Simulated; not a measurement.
# FHO₃W: a short trajectory

Aim: follow FHO₃W for 30 steps at constant energy (1000 K) and see how far bonds stretch and how energy moves between motion and potential.

The runs use an electronic-structure code, Gaussian basis; PBE/def2-SVP with D3(BJ) with three-body dispersion.

## 1. Structure used throughout

An earlier PBE0-D4 in a triple-zeta def2 set relaxation fixed the geometry. W takes the def2 core potential; no spin-orbit term is included.

SMILES `[O]=[W](=[O])([OH])[F]`, 6 atoms, charge 0, spin multiplicity 1.

Atoms are counted from 1 here; the program's logs count them from 0.

Bond lengths: O1–W2 1.699 Å, W2–O3 1.698 Å, W2–O4 1.872 Å, W2–F5 1.857 Å, O4–H6 0.960 Å. Angles: O1–W2–O3 107.8°, O1–W2–O4 108.5°, O1–W2–F5 109.7°, O3–W2–O4 109.6°, O3–W2–F5 109.6°, O4–W2–F5 111.7°, W2–O4–H6 126.3°.

## 2. The run

The input, in.yaml:

```yaml
crystal:
  periodic: [false, false, false]
  atoms:
    - {symbol: O, position_ang: [-0.201528, -1.880201, -0.503203]}
    - {symbol: W, position_ang: [0.293295, -0.284688, -0.192590]}
    - {symbol: O, position_ang: [1.311934, -0.312775, 1.166166]}
    - {symbol: O, position_ang: [-1.224672, 0.744024, 0.182007]}
    - {symbol: F, position_ang: [1.225585, 0.376758, -1.656419]}
    - {symbol: H, position_ang: [-1.362515, 1.292781, 0.957838]}
basis:
  gaussian: {orbitals: def2-SVP}
hamiltonian: {xc: {name: PBE}, dispersion: d3bjatm}
md: {timestep: 0.5 fs, n_steps: 30, ensemble: nve, temperature: 1000, initial_velocities: maxwell_boltzmann, seed: 526}
```

Launch:

```console
$ dft run in.yaml --threads 4 --pin off --events-out ev --progress --plain --max-ram 10444MiB
```

What it wrote, shortened:

```text
Functional definition: PBE
  name "PBE"
  cite "Perdew, Burke & Ernzerhof, Phys. Rev. Lett. 77, 3865 (1996) doi:10.1103/PhysRevLett.77.3865"
  parent pbe
[...]
942 factors; their error is unknown
[...]
mean field -10691.34970544 eV, -392.8998548177 hartree, gradient 3.2e-5 eV, S^2 0.000000; 0 other end points of the search recorded, 0 dependent functions left out
[...]
reference -10691.34976963 eV, -392.8998571768 hartree; 24, 24 occupied and 69, 69 virtual orbitals, 942 factors
md step     0: t =     0.00 fs  T =  1000.0 K  F+E_penalty+E_count = -10691.45962904 eV  E_kin = 0.517040 eV  conserved = -10690.94258904 eV  (31 SCF iters)
[...]
md step     7: t =     3.50 fs  T =   951.5 K  F+E_penalty+E_count = -10691.43471317 eV  E_kin = 0.491974 eV  conserved = -10690.94273931 eV  (32 SCF iters, 7 dispersion substeps)
[...]
md step    14: t =     7.00 fs  T =   647.2 K  F+E_penalty+E_count = -10691.27575619 eV  E_kin = 0.334634 eV  conserved = -10690.94112192 eV  (33 SCF iters, 7 dispersion substeps)
[...]
md step    21: t =    10.50 fs  T =   435.6 K  F+E_penalty+E_count = -10691.16539957 eV  E_kin = 0.225210 eV  conserved = -10690.94018985 eV  (33 SCF iters, 7 dispersion substeps)
[...]
md step    28: t =    14.00 fs  T =   435.9 K  F+E_penalty+E_count = -10691.16683839 eV  E_kin = 0.225378 eV  conserved = -10690.94146084 eV  (33 SCF iters, 7 dispersion substeps)
[...]
md step    29: t =    14.50 fs  T =   397.4 K  F+E_penalty+E_count = -10691.14641896 eV  E_kin = 0.205459 eV  conserved = -10690.94095984 eV  (33 SCF iters, 7 dispersion substeps)
[...]
md step    30: t =    15.00 fs  T =   374.4 K  F+E_penalty+E_count = -10691.13422225 eV  E_kin = 0.193581 eV  conserved = -10690.94064137 eV  (34 SCF iters, 7 dispersion substeps)
Total energy: -10691.13428719 eV, -392.8919383432 hartree
Atom 0 at    -0.130302    -1.956013    -0.491491 Å, force    -0.094001     1.135315     0.013246 eV/Å
Atom 1 at     0.291024    -0.293490    -0.198359 Å, force     0.231908    -1.166196     1.513789 eV/Å
Atom 2 at     1.289437    -0.328384     1.250216 Å, force    -0.892346     0.361107    -1.587411 eV/Å
Atom 3 at    -1.228641     0.849160     0.180287 Å, force     2.131533     0.855363     1.433892 eV/Å
Atom 4 at     1.175753     0.438276    -1.671806 Å, force     0.328585    -0.006239    -0.145629 eV/Å
Atom 5 at    -0.719534     1.520947     0.807321 Å, force    -1.705678    -1.179350    -1.227886 eV/Å
Dipole moment:    -0.105772     0.560076     0.007621 e Å
```

Wall time 23 s (4 threads of Arm Neoverse V2, shared host).

## 3. Frames and traces

Every 2 steps, with energies from the start:

| time (fs) | T (K) | potential (meV) | conserved (meV) | O4–H6 (Å) |
| --- | --- | --- | --- | --- |
| 0.0 | 1000 | 0.0 | 0.00 | 0.960 |
| 1.0 | 924 | 41.4 | 1.96 | 0.934 |
| 2.0 | 918 | 43.9 | 1.72 | 0.937 |
| 3.0 | 966 | 17.7 | -0.07 | 0.968 |
| 4.0 | 903 | 50.7 | 0.27 | 1.008 |
| 5.0 | 754 | 128.5 | 1.45 | 1.041 |
| 6.0 | 649 | 183.3 | 1.94 | 1.055 |
| 7.0 | 647 | 183.9 | 1.47 | 1.045 |
| 8.0 | 691 | 159.9 | 0.31 | 1.014 |
| 9.0 | 655 | 178.2 | -0.19 | 0.974 |
| 10.0 | 503 | 258.6 | 1.50 | 0.942 |
| 11.0 | 410 | 307.7 | 2.46 | 0.934 |
| 12.0 | 464 | 277.6 | 0.65 | 0.955 |
| 13.0 | 498 | 259.4 | 0.11 | 0.993 |
| 14.0 | 436 | 292.8 | 1.13 | 1.030 |
| 15.0 | 374 | 325.4 | 1.95 | 1.051 |

Positions (Å) and forces (eV/Å) at 15.0 fs:

```xyz
6

O    -0.130   -1.956   -0.491   -0.094    1.135    0.013
W     0.291   -0.293   -0.198    0.232   -1.166    1.514
O     1.289   -0.328    1.250   -0.892    0.361   -1.587
O    -1.229    0.849    0.180    2.132    0.855    1.434
F     1.176    0.438   -1.672    0.329   -0.006   -0.146
H    -0.720    1.521    0.807   -1.706   -1.179   -1.228
```

## 4. Results

| quantity | value |
| --- | --- |
| length | 30 steps of 0.5 fs |
| temperature, first and last frame | 1000, 374 K |
| temperature, second half | mean 513 K, from 374 to 691 K |
| swing of the potential | 325 meV |
| largest change of the conserved energy | 2.46 meV |
| range of O4–H6 | 0.932 to 1.055 Å |

**Reading.** From 1000 K at the start the temperature swings between 374 and 1000 K: with 6 atoms it has no steady value yet; starting near a minimum, about half of the kinetic energy flows into the potential. The conserved energy moves by 2.46 meV, 0.8 % of the potential's swing, so the step is short enough for this stretch. O4–H6 swings most, by 0.12 Å; no bond breaks. A run of 15 fs gives no averages.
